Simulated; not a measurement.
# ZnO: response to strain

ZnO is deformed so: zz strain of -2 %. What stress and forces result, by LAPW, PAW and all-electron datasets made for the crystal?

Computed with an electronic-structure code (DFT LDA, scalar-relativistic, unless a step's input says otherwise).

## Step 1: The structure to begin with

Symmetry: P6_3mc, No. 186, hexagonal system. Conventional cell: a = 3.249 Å, b = 3.249 Å, c = 5.204 Å, α = 90.00°, β = 90.00°, γ = 120.00°. Around Zn (site symmetry 3m) lie 4 O at 1.97 to 1.99 Å. Around O (site symmetry 3m) lie 4 Zn at 1.97 to 1.99 Å.

Structure file:

```cif
data_structure
_symmetry_space_group_name_H-M 'P 1'
_symmetry_Int_Tables_number 1
_cell_length_a 3.2494
_cell_length_b 3.2494
_cell_length_c 5.2038
_cell_angle_alpha 90.000
_cell_angle_beta 90.000
_cell_angle_gamma 120.000
_cell_volume 47.58
loop_
_atom_site_label
_atom_site_type_symbol
_atom_site_fract_x
_atom_site_fract_y
_atom_site_fract_z
_atom_site_occupancy
Zn1 Zn 0.33333 0.66667 0.00000 1
Zn2 Zn 0.66667 0.33333 0.50000 1
O1 O 0.33333 0.66667 0.38210 1
O2 O 0.66667 0.33333 0.88210 1
```

Atoms are numbered in the order of the input: Zn1, Zn2, O3, O4.

## Step 2: The deformed structure

Space group P6_3mc before, P6_3mc after.

## Step 3: All-electron LAPW

The input, input.yaml:

```yaml
crystal:
  lattice:
    - [3.2493987239, 0.0, 0.0]
    - [-1.6246993619, 2.8140618419, 0.0]
    - [0.0, 0.0, 5.099724]
  atoms:
    - { symbol: Zn, position: [0.3333333333, 0.6666666667, 0.0] }
    - { symbol: Zn, position: [0.6666666667, 0.3333333333, 0.5] }
    - { symbol: O, position: [0.3333333333, 0.6666666667, 0.3821] }
    - { symbol: O, position: [0.6666666667, 0.3333333333, 0.8821] }
kpoints:
  mp_grid: { grid: [8, 8, 5] }
  band_path:
    path:
      - [0.0, 0.0, 0.0]
      - [0.5, 0.0, 0.0]
      - [0.3333333333, 0.3333333333, 0.0]
      - [0.0, 0.0, 0.0]
      - [0.0, 0.0, 0.5]
      - [0.5, 0.0, 0.5]
      - [0.3333333333, 0.3333333333, 0.5]
      - [0.0, 0.0, 0.5]
      - [0.5, 0.0, 0.5]
    npoints: 5
scf:
  occupations: { method: fermi_dirac, width: 0.01 }
hamiltonian:
  xc: lda
  pseudopotentials: { kind: all_electron, lapw: { basis_error: 0.0005 } }
output:
  forces: true
  stress: true
  eigenvalues: true
```

Run with:

```
$ dft run input.yaml --threads 1 --pin off --max-ram 4096MiB --backend cpu --events-out ev --progress --plain --runs-dir out
```

The log of the run, shortened:

```text
LAPW: plane waves up to 11.167 Å⁻¹, error target 5.0e-4 eV per atom; small_component_spin mean_spin; O in spheres of 0.875 Å, 8 of its electrons in bands, Dirac shells []; Zn in spheres of 1.073 Å, 20 of its electrons in bands, Dirac shells []
[...]
Pseudopotentials: kind: all_electron
Pseudopotential: Zn, LAPW, valence charge 20, Koelling and Harmon's equation, gaussian nucleus
Pseudopotential: O, LAPW, valence charge 8, Koelling and Harmon's equation, gaussian nucleus
Functional definition: SPW92
[...]
Crystal: 4 atoms, lattice volume = 46.632 Å³
Basis set: ecut = 475.07230708856895 eV, 1093 PW (Γ), exchange–correlation at level 2
Bands: 34, of which v1, the nominal top of the filled ones, is band 28 counted from 1 (27 counted from 0)
Symmetry: 12 space group operations
Space group: P63mc (ITA 186), of the structure as read, at distance tolerance 3.6e-5 Å
k-points: 30 of 320 (time reversal used)
[...]
SCF iter   1: F=—  HF=-101677.167839 eV  |F-HF|=—  |Δ(HF+E_count)|=         —  Δρ=1.10e-1  dr2=6.80e0  ethr=1.21e-2  ⟨swp⟩=2.0  Hψ=6522  notcnv=0
[...]
the basis was enlarged: its passes take 316.0 KiB over the memory plan, 1 of 1 planned eigensolver slots
[...]
SCF iter   9: F=-101674.114020 eV  HF=-101674.114020 eV  |F-HF|=2.18e-8  |Δ(HF+E_count)|=  3.78e-10  Δρ=7.12e-6  dr2=2.85e-8  ethr=1.19e-9  ⟨swp⟩=2.0  Hψ=2910  notcnv=0
[...]
NSCF: frozen V_eff on 41 k-points
SCF converged after 9 iterations
Free energy (F): -101674.114020 eV
[...]
E sigma→0 (E₀):  -101674.114020 eV
Fermi energy:    9.357597 eV
[...]
--- Forces (eV/Å), atoms counted from 1 ---
  atom   1  Zn    -0.00000000     0.00000000    -0.13496611
  atom   2  Zn     0.00000000    -0.00000000    -0.13496611
  atom   3  O      0.00000000     0.00000000     0.13496966
  atom   4  O      0.00000000    -0.00000000     0.13496966
[...]
--- Stress (GPa, compression-positive) ---
       -5.986026       0.000000      -0.000000
        0.000000      -5.986026       0.000000
       -0.000000       0.000000      -0.800901
  P = ⅓ Tr σ = -4.2577 GPa (-42.577 kbar)
--- Band table (eV; the first three rows and the last of 30) ---
[...]
```

Wall time 17 s (1 thread of AMD EPYC 9R45 (Zen 5), shared host); peak memory 0.45 GiB.

Result: pressure -4.26 GPa; gap 0.80 eV, direct at Γ; largest force 0.135 eV/Å.

## Step 4: PAW with frozen cores

The input, input.yaml:

```yaml
crystal:
  lattice:
    - [3.2493987239, 0.0, 0.0]
    - [-1.6246993619, 2.8140618419, 0.0]
    - [0.0, 0.0, 5.099724]
  atoms:
    - { symbol: Zn, position: [0.3333333333, 0.6666666667, 0.0] }
    - { symbol: Zn, position: [0.6666666667, 0.3333333333, 0.5] }
    - { symbol: O, position: [0.3333333333, 0.6666666667, 0.3821] }
    - { symbol: O, position: [0.6666666667, 0.3333333333, 0.8821] }
kpoints:
  mp_grid: { grid: [8, 8, 5] }
scf:
  occupations: { method: fermi_dirac, width: 0.01 }
hamiltonian:
  xc: lda
  pseudopotentials: { kind: paw }
output:
  forces: true
  stress: true
  eigenvalues: true
  efg: { contact_densities: true }
```

Run with:

```
$ dft run input.yaml --threads 1 --pin off --max-ram 4096MiB --backend cpu --events-out ev --progress --plain --runs-dir out
```

The log of the run:

```text
Engine: dft
Pseudopotentials: kind: paw
Pseudopotential: Zn, paw, valence charge 12, recommended cutoff 420 eV (normal)
Pseudopotential: O, paw, valence charge 6, recommended cutoff 420 eV (normal)
[... 1 set-up line as earlier in the session ...]
  exchange = slater_x
  correlation = pw_c
Crystal: 4 atoms, lattice volume = 46.632 Å³
Basis set: ecut = 420 eV, 929 PW (Γ)
Bands: 22, of which v1, the nominal top of the filled ones, is band 18 counted from 1 (17 counted from 0)
[... 2 set-up lines as earlier in the session ...]
k-points: 30 of 320 (time reversal used)
Non-local potential: Zn, projectors of the file, l = 0: 2, l = 1: 2, l = 2: 3, l = 3: 1
Non-local potential: O, projectors of the file, l = 0: 2, l = 1: 2, l = 2: 1
PAW form: soft (Blöchl's): semilocal exchange-correlation on the pseudo side does not see the compensation charge
PAW frozen core: Zn, regenerated for the run's functional, and the local potential with it (the file was generated under x = pbe(κ = 0.804, μ = 0.2195149727645171), c = pbe(β = 0.06672455060314922))
PAW frozen core: O, regenerated for the run's functional, and the local potential with it (the file was generated under x = pbe(κ = 0.804, μ = 0.2195149727645171), c = pbe(β = 0.06672455060314922))
PAW one-centre angular grid: Zn, 590 points (default); XC on 64 Gauss nodes
PAW one-centre angular grid: O, 110 points (default); XC on 64 Gauss nodes
Initial density: superposition of atomic densities (neutral atoms: chi_scale 0, normalization atom), corrected by the library's trained network
Initial wavefunctions: pseudopotential atomic-orbital guess
Functional: x = slater, c = lda
SCF iter   1: F=—  HF=-7603.944926 eV  |F-HF|=—  |Δ(HF+E_count)|=         —  Δρ=1.85e-2  dr2=1.36e-1  ethr=1.77e-3  ⟨swp⟩=6.0  Hψ=2887  notcnv=0
preconditioner: auto → Resta (q_TF=auto, 2.613 Å⁻¹)  ε∞=7.7  [insulator: Δε(μ)=0.615 eV  Ē_g=12.623 eV  σ=0.010 eV  W_gap=1.00  n_scr=22 (ndim 8)  ℏωp=32.6 eV  f_vac=0.035  D(μ)=0.00/eV (n_scr^D=0)  ε∞_Penn≈7.7]
SCF iter   2: F=—  HF=-7603.910002 eV  |F-HF|=—  |Δ(HF+E_count)|=   3.49e-2  Δρ=3.78e-3  dr2=2.63e-3  ethr=3.77e-4  ⟨swp⟩=3.0  Hψ=1560  notcnv=0
SCF iter   3: F=—  HF=-7603.909279 eV  |F-HF|=—  |Δ(HF+E_count)|=   7.23e-4  Δρ=2.08e-3  dr2=1.13e-3  ethr=7.30e-6  ⟨swp⟩=2.0  Hψ=780  notcnv=0
SCF iter   4: F=—  HF=-7603.908951 eV  |F-HF|=—  |Δ(HF+E_count)|=   3.27e-4  Δρ=6.04e-4  dr2=9.39e-5  ethr=3.15e-6  ⟨swp⟩=2.0  Hψ=1086  notcnv=0
SCF iter   5: F=—  HF=-7603.908902 eV  |F-HF|=—  |Δ(HF+E_count)|=   4.97e-5  Δρ=1.83e-4  dr2=1.24e-5  ethr=2.61e-7  ⟨swp⟩=2.0  Hψ=1161  notcnv=0
SCF iter   6: F=—  HF=-7603.908907 eV  |F-HF|=—  |Δ(HF+E_count)|=   5.11e-6  Δρ=2.58e-5  dr2=2.88e-7  ethr=3.44e-8  ⟨swp⟩=2.0  Hψ=1141  notcnv=0
SCF iter   7: F=-7603.908907 eV  HF=-7603.908907 eV  |F-HF|=1.59e-8  |Δ(HF+E_count)|=   6.75e-8  Δρ=8.51e-6  dr2=3.60e-8  ethr=2.78e-10  ⟨swp⟩=4.2  Hψ=2442  notcnv=0
SCF 1 converged in 7 iterations: F = -7603.908907 eV  dr2 = 3.60e-8
SCF converged after 7 iterations
Free energy (F): -7603.908907 eV
Harris-Foulkes:  -7603.908907 eV  (|F-HF|=1.59e-8)
Internal energy: -7603.908907 eV  (E = F + TS)
E sigma→0 (E₀):  -7603.908907 eV
Fermi energy:    7.462983 eV
--- Per-component energies (eV) ---
  E_band       = 57.495977
  E_kinetic    = 610.490349
  E_local      = -3978.402675  (includes V_loc(G=0)·N_el)
  E_nonlocal   = 1344.112261
  E_hartree    = 1627.701932
  E_xc         = -413.947311
  E_vxc        = -290.969736  (∫ρ·V_xc dr)
  E_paw        = -3814.873915  (= ΣΔE_a)
  E_vpaw       = -883.150771  (= ΣTr[D̂ρ^β])
  E_aug_tail   = 0.004328  (compensation charges beyond the density's cutoff)
  E_ewald      = -2982.302000
  E_core_change = 3.308126  (= ΣΔE_core)
  E_smearing   = -0.000000  (= −TS)
  E_closure    = -0.000000  (closes the sum)
  Σ components = -7603.908907   (vs F -7603.908907, Δ=0.00e0)
--- Forces (eV/Å), atoms counted from 1 ---
  atom   1  Zn    -0.00000000    -0.00000000    -0.13394641
  atom   2  Zn     0.00000000     0.00000000    -0.13394641
  atom   3  O     -0.00000000     0.00000000     0.13391905
  atom   4  O     -0.00000000    -0.00000000     0.13391905
  max |Σ_I F_I| component: 5.47e-5 eV/Å
--- Stress (GPa, compression-positive) ---
       -6.021195      -0.000000       0.000000
        0.000000      -6.021195       0.000000
        0.000000       0.000000      -0.837032
  P = ⅓ Tr σ = -4.2931 GPa (-42.931 kbar)
--- PAW observables at the nuclei: V_zz in 10²¹ V/m², potentials from the cell's mean, atoms counted from 1 ---
  atom   1  Zn V_zz =    -0.157956   η = 0.0000   by run symmetry: allowed
            electrostatic potential = -3945.101193 V   contact ρ = 165729.091873 e/Å³
  atom   2  Zn V_zz =    -0.157956   η = 0.0000   by run symmetry: allowed
            electrostatic potential = -3945.101193 V   contact ρ = 165729.091873 e/Å³
  atom   3  O  V_zz =    -0.577900   η = 0.0000   by run symmetry: allowed
            electrostatic potential = -623.538125 V   contact ρ = 2124.493673 e/Å³
  atom   4  O  V_zz =    -0.577900   η = 0.0000   by run symmetry: allowed
            electrostatic potential = -623.538125 V   contact ρ = 2124.493673 e/Å³
--- Band table (eV; the first three rows and the last of 30) ---
  k-point 0: bands = ["-10.8888", "-10.0443", "1.2150", "1.2150", "1.2943", "1.3022", "1.4135", "1.4135", "2.4251", "2.4251", "2.6657", "2.6657", "2.9538", "6.1951", "6.1951", "7.0082", "7.0636", "7.0636", "7.8554", "12.1567", "15.4445", "19.6571"]
  k-point 1: bands = ["-10.8125", "-10.1293", "1.1273", "1.2081", "1.2230", "1.2230", "1.3826", "1.3826", "2.4579", "2.4579", "2.6538", "2.6538", "3.4224", "6.2801", "6.2801", "6.2942", "6.9829", "6.9829", "8.7088", "11.8747", "15.6992", "19.6600"]
  k-point 2: bands = ["-10.6084", "-10.3475", "0.9766", "1.0407", "1.2546", "1.2546", "1.3149", "1.3149", "2.5343", "2.5343", "2.6099", "2.6099", "4.3568", "5.3450", "6.5006", "6.5006", "6.7693", "6.7693", "9.9407", "11.0786", "16.5479", "18.0798"]
  k-point 29: bands = ["-9.9671", "-9.9326", "1.0551", "1.0957", "1.4151", "1.5806", "1.9174", "1.9242", "2.4723", "2.5035", "2.9086", "2.9526", "3.2581", "3.3591", "4.1421", "4.7371", "5.6987", "5.9011", "14.1220", "14.4520", "15.2466", "15.7081"]
```

It took 1.5 s on 1 thread of AMD EPYC 9R45 (Zen 5), shared host; peak memory 0.43 GiB.

This run gives: pressure -4.29 GPa; gap on the k mesh 0.79 eV; largest force 0.134 eV/Å; Vzz Zn1 -0.16 (η = 0.00), O3 -0.58 (η = 0.00) (10²¹ V/m²).

## Step 5: All-electron PAW on datasets made for the crystal

input.yaml, as its differences from that of step 4:

```diff
@@ -16,3 +16,3 @@
   xc: lda
-  pseudopotentials: { kind: paw }
+  pseudopotentials: { kind: all_electron, datasets: crystal }
 output:
```

Run with:

```
$ dft run input.yaml --threads 1 --pin off --max-ram 4096MiB --backend cpu --events-out ev --progress --plain --runs-dir out
```

The log of the run:

```text
hamiltonian.pseudopotentials.datasets: crystal makes datasets for this crystal and solves the spheres of its atoms anew in each pass: cutoff 480.0 eV, the density's 1920.0 eV; for an error of 0.50 meV an atom under PBE, 2.0 meV for the cell; an energy difference from a run of another recipe may be off by several times the error for the cell, under r2SCAN by more, where some 0.1 meV an atom stays at smaller errors; O in spheres of 0.894 Å, 6 of its electrons in bands; Zn in spheres of 1.053 Å, 12 of its electrons in bands, 8 on its site; only band paths and densities of states list, in semicore columns, the levels of the semicore shells that are solved separately: 3s of Zn, 3p of Zn
[... 2 set-up lines as earlier in the session ...]
Pseudopotential: Zn, paw, valence charge 20, recommended cutoff 480 eV (normal), Koelling and Harmon's equation, gaussian nucleus
Pseudopotential: O, paw, valence charge 6, recommended cutoff 480 eV (normal), Koelling and Harmon's equation, gaussian nucleus
[... 3 set-up lines as earlier in the session ...]
Crystal: 4 atoms, lattice volume = 46.632 Å³
Basis set: ecut = 480 eV, 1093 PW (Γ)
Bands: 22, of which v1, the nominal top of the filled ones, is band 18 counted from 1 (17 counted from 0)
[... 2 set-up lines as earlier in the session ...]
k-points: 30 of 320 (time reversal used)
Non-local potential: Zn, projectors of the file, l = 0: 1, l = 1: 1, l = 2: 2
Non-local potential: O, projectors of the file, l = 0: 1, l = 1: 2
[... 1 set-up line as earlier in the session ...]
PAW one-centre angular grid: Zn, 590 points (default); XC on its mesh's 1835 points in the sphere
PAW one-centre angular grid: O, 110 points (default); XC on its mesh's 1907 points in the sphere
Initial density: superposition of atomic densities (neutral atoms: chi_scale 0, normalization atom)
[... 2 set-up lines as earlier in the session ...]
iter 1 solved again at ethr=2.72e-2 eV; its pass at ethr=1.00e-1 eV (dr2=9.80e0 eV) is discarded
SCF iter   1: F=—  HF=-101676.901458 eV  |F-HF|=—  |Δ(HF+E_count)|=         —  Δρ=1.41e-1  dr2=9.92e0  ethr=2.72e-2  ⟨swp⟩=2.0  Hψ=3382  notcnv=0
preconditioner: auto → Resta (q_TF=auto, 2.613 Å⁻¹)  ε∞=7.7  [insulator: Δε(μ)=1.533 eV  Ē_g=12.562 eV  σ=0.010 eV  W_gap=1.00  n_scr=22 (ndim 8)  ℏωp=32.6 eV  f_vac=0.000  D(μ)=0.00/eV (n_scr^D=0)  ε∞_Penn≈7.7]
iter 2 solved again at ethr=1.33e-3 eV; its pass at ethr=2.72e-2 eV (dr2=4.79e-1 eV) is discarded
SCF iter   2: F=—  HF=-101674.324533 eV  |F-HF|=—  |Δ(HF+E_count)|=    2.58e0  Δρ=4.42e-2  dr2=4.76e-1  ethr=1.33e-3  ⟨swp⟩=2.4  Hψ=2898  notcnv=0  defer=3
SCF iter   3: F=—  HF=-101674.173339 eV  |F-HF|=—  |Δ(HF+E_count)|=   1.51e-1  Δρ=2.44e-2  dr2=1.97e-1  ethr=1.32e-3  ⟨swp⟩=2.0  Hψ=1321  notcnv=0  defer=1
SCF iter   4: F=—  HF=-101674.141496 eV  |F-HF|=—  |Δ(HF+E_count)|=   3.18e-2  Δρ=1.27e-2  dr2=4.14e-2  ethr=5.48e-4  ⟨swp⟩=3.2  Hψ=2076  notcnv=0  defer=1
SCF iter   5: F=—  HF=-101674.112680 eV  |F-HF|=—  |Δ(HF+E_count)|=   2.88e-2  Δρ=3.08e-3  dr2=3.34e-3  ethr=1.15e-4  ⟨swp⟩=3.0  Hψ=1869  notcnv=0
SCF iter   6: F=—  HF=-101674.114474 eV  |F-HF|=—  |Δ(HF+E_count)|=   1.79e-3  Δρ=6.29e-4  dr2=2.12e-4  ethr=9.28e-6  ⟨swp⟩=2.2  Hψ=1626  notcnv=0  defer=1
SCF iter   7: F=—  HF=-101674.114495 eV  |F-HF|=—  |Δ(HF+E_count)|=   2.12e-5  Δρ=2.99e-4  dr2=3.89e-5  ethr=5.90e-7  ⟨swp⟩=2.0  Hψ=1205  notcnv=0
SCF iter   8: F=—  HF=-101674.114507 eV  |F-HF|=—  |Δ(HF+E_count)|=   1.21e-5  Δρ=7.38e-5  dr2=1.92e-6  ethr=1.08e-7  ⟨swp⟩=3.0  Hψ=1326  notcnv=0
SCF iter   9: F=—  HF=-101674.114507 eV  |F-HF|=—  |Δ(HF+E_count)|=   1.91e-7  Δρ=1.68e-5  dr2=1.05e-7  ethr=5.35e-9  ⟨swp⟩=3.0  Hψ=1654  notcnv=0
SCF iter  10: F=-101674.114507 eV  HF=-101674.114507 eV  |F-HF|=3.38e-9  |Δ(HF+E_count)|=   1.59e-8  Δρ=3.51e-6  dr2=5.68e-9  ethr=2.90e-10  ⟨swp⟩=3.0  Hψ=1381  notcnv=0
SCF 1 converged in 10 iterations: F = -101674.114507 eV  dr2 = 5.68e-9
  Residual-converged pass: ⟨swp⟩=3.0  Hψ=1454  notcnv=0  max |occ|·‖R‖ = 6.6e-6 eV (tolerance 6.7e-6 eV)  dr2=5.66e-9  dr2_onsite=2.95e-9  max |Δocc| = 1.3e-22
SCF converged after 10 iterations
Free energy (F): -101674.114507 eV
Harris-Foulkes:  -101674.114507 eV  (|F-HF|=3.38e-9)
Internal energy: -101674.114507 eV  (E = F + TS)
E sigma→0 (E₀):  -101674.114507 eV
Past the cutoff: the bands carry plane waves up to 1.75 times it, of which those up to 1.5 times it add -0.000122 eV an atom, each by itself; the spheres take 0.000247 eV an atom off the energy for waves past 1.75 times it
By the cutoff:   a pressure is off by up to 0.008 GPa (1.2 times the spheres' own share and the shells' term, over an atom's volume, and 0.004 GPa: a bound that held against runs at twice the plane waves)
Past the cutoffs: a stress includes 0.0021 GPa for waves and charges beyond them, in addition to the slope of what the spheres take
In the spheres:  the bands' charges fall short by 6.6e-7 e at most (sound up to 1e-3), those of shells solved beside the bands by 7.3e-8 e (sound up to 5e-4)
Fermi energy:    9.357625 eV
--- Per-component energies (eV) ---
  The terms above E_closure are by the made datasets' own strengths, without shells solved beside the bands.
--- Forces (eV/Å), atoms counted from 1 ---
  atom   1  Zn     0.00000000    -0.00000000    -0.13499857
  atom   2  Zn     0.00000000     0.00000000    -0.13499857
  atom   3  O     -0.00000000     0.00000000     0.13499314
  atom   4  O      0.00000000    -0.00000000     0.13499314
  max |Σ_I F_I| component: 1.09e-5 eV/Å
--- Stress (GPa, compression-positive) ---
       -5.985349       0.000000       0.000000
        0.000000      -5.985349       0.000000
        0.000000       0.000000      -0.800920
  P = ⅓ Tr σ = -4.2572 GPa (-42.572 kbar)
  It holds what live shells' own plane waves past their cutoff add
--- PAW observables at the nuclei: V_zz in 10²¹ V/m², potentials from the cell's mean, atoms counted from 1 ---
  atom   1  Zn V_zz =    -0.170640   η = 0.0000   by run symmetry: allowed
            electrostatic potential = -3941.452083 V   contact ρ = 165797.510978 e/Å³
  atom   2  Zn V_zz =    -0.170640   η = 0.0000   by run symmetry: allowed
            electrostatic potential = -3941.452083 V   contact ρ = 165797.510978 e/Å³
  atom   3  O  V_zz =    -0.565697   η = 0.0000   by run symmetry: allowed
            electrostatic potential = -621.538814 V   contact ρ = 2125.005211 e/Å³
  atom   4  O  V_zz =    -0.565697   η = 0.0000   by run symmetry: allowed
            electrostatic potential = -621.538814 V   contact ρ = 2125.005211 e/Å³
--- Band table (eV; the first three rows and the last of 30) ---
  k-point 0: bands = ["-8.9891", "-8.1460", "3.0972", "3.0972", "3.1758", "3.2004", "3.2959", "3.2959", "4.3027", "4.3027", "4.5432", "4.5432", "4.8322", "8.0863", "8.0863", "8.8973", "8.9523", "8.9523", "9.7560", "14.0534"]
  k-point 1: bands = ["-8.9128", "-8.2307", "3.0210", "3.0909", "3.1054", "3.1054", "3.2649", "3.2649", "4.3354", "4.3354", "4.5313", "4.5313", "5.3044", "8.1709", "8.1709", "8.1842", "8.8721", "8.8721", "10.6086", "13.7729"]
  k-point 2: bands = ["-8.7088", "-8.4484", "2.8650", "2.9260", "3.1371", "3.1371", "3.1973", "3.1973", "4.4118", "4.4118", "4.4873", "4.4873", "6.2418", "7.2327", "8.3909", "8.3909", "8.6591", "8.6591", "11.8414", "12.9786"]
  k-point 29: bands = ["-8.0683", "-8.0339", "2.9439", "2.9853", "3.3000", "3.4669", "3.8004", "3.8071", "4.3497", "4.3807", "4.7864", "4.8301", "5.1418", "5.2433", "6.0317", "6.6275", "7.5904", "7.7927", "16.0180", "16.3486"]
```

Wall time 6.5 s (1 thread of AMD EPYC 9R45 (Zen 5), shared host); peak memory 0.74 GiB.

In short: pressure -4.26 GPa; gap on the k mesh 0.80 eV; largest force 0.135 eV/Å; Vzz Zn1 -0.17 (η = 0.00), O3 -0.57 (η = 0.00) (10²¹ V/m²).

## Step 6: Stress and forces compared

Stress (GPa, compression positive):

| method | xx | yy | zz | yz | xz | xy |
| --- | --- | --- | --- | --- | --- | --- |
| LAPW | -5.99 | -5.99 | -0.80 | 0.00 | 0.00 | 0.00 |
| PAW | -6.02 | -6.02 | -0.84 | 0.00 | 0.00 | 0.00 |
| crystal datasets | -5.99 | -5.99 | -0.80 | 0.00 | 0.00 | 0.00 |

Forces (eV/Å):

| atom | LAPW x | LAPW y | LAPW z | PAW x | PAW y | PAW z | crystal datasets x | crystal datasets y | crystal datasets z |
| --- | --- | --- | --- | --- | --- | --- | --- | --- | --- |
| Zn1 | 0.000 | 0.000 | -0.135 | 0.000 | 0.000 | -0.134 | 0.000 | 0.000 | -0.135 |
| Zn2 | 0.000 | 0.000 | -0.135 | 0.000 | 0.000 | -0.134 | 0.000 | 0.000 | -0.135 |
| O3 | 0.000 | 0.000 | 0.135 | 0.000 | 0.000 | 0.134 | 0.000 | 0.000 | 0.135 |
| O4 | 0.000 | 0.000 | 0.135 | 0.000 | 0.000 | 0.134 | 0.000 | 0.000 | 0.135 |

| method | pressure (GPa) | gap on the k mesh (eV) | largest force (eV/Å) | Vzz Zn1 (10²¹ V/m²) | Vzz O3 (10²¹ V/m²) | SCF cycles, by the record's count |
| --- | --- | --- | --- | --- | --- | --- |
| LAPW | -4.26 | 0.80 | 0.135 | – | – | 9 |
| PAW | -4.29 | 0.79 | 0.134 | -0.16 | -0.58 | 7 |
| crystal datasets | -4.26 | 0.80 | 0.135 | -0.17 | -0.57 | 10 |

## Step 7: Results

```
                                 quantity                                              value
                                 pressure  LAPW -4.26, PAW -4.29, crystal datasets -4.26 GPa
largest shear or deviatoric stress (LAPW)                                           3.46 GPa
```

What this shows: The largest part of the stress beyond the pressure is 3.46 GPa in size, in the zz component; the atoms are carried along and not relaxed. No run of the undeformed cell stands beside it, so pressure and stress hold what the given cell had before the change, as far as its symmetry allows. PAW: stress within 0.04 GPa of LAPW, forces within 2 meV/Å. Crystal datasets: stress within 0.01 GPa of LAPW, forces within 1 meV/Å.
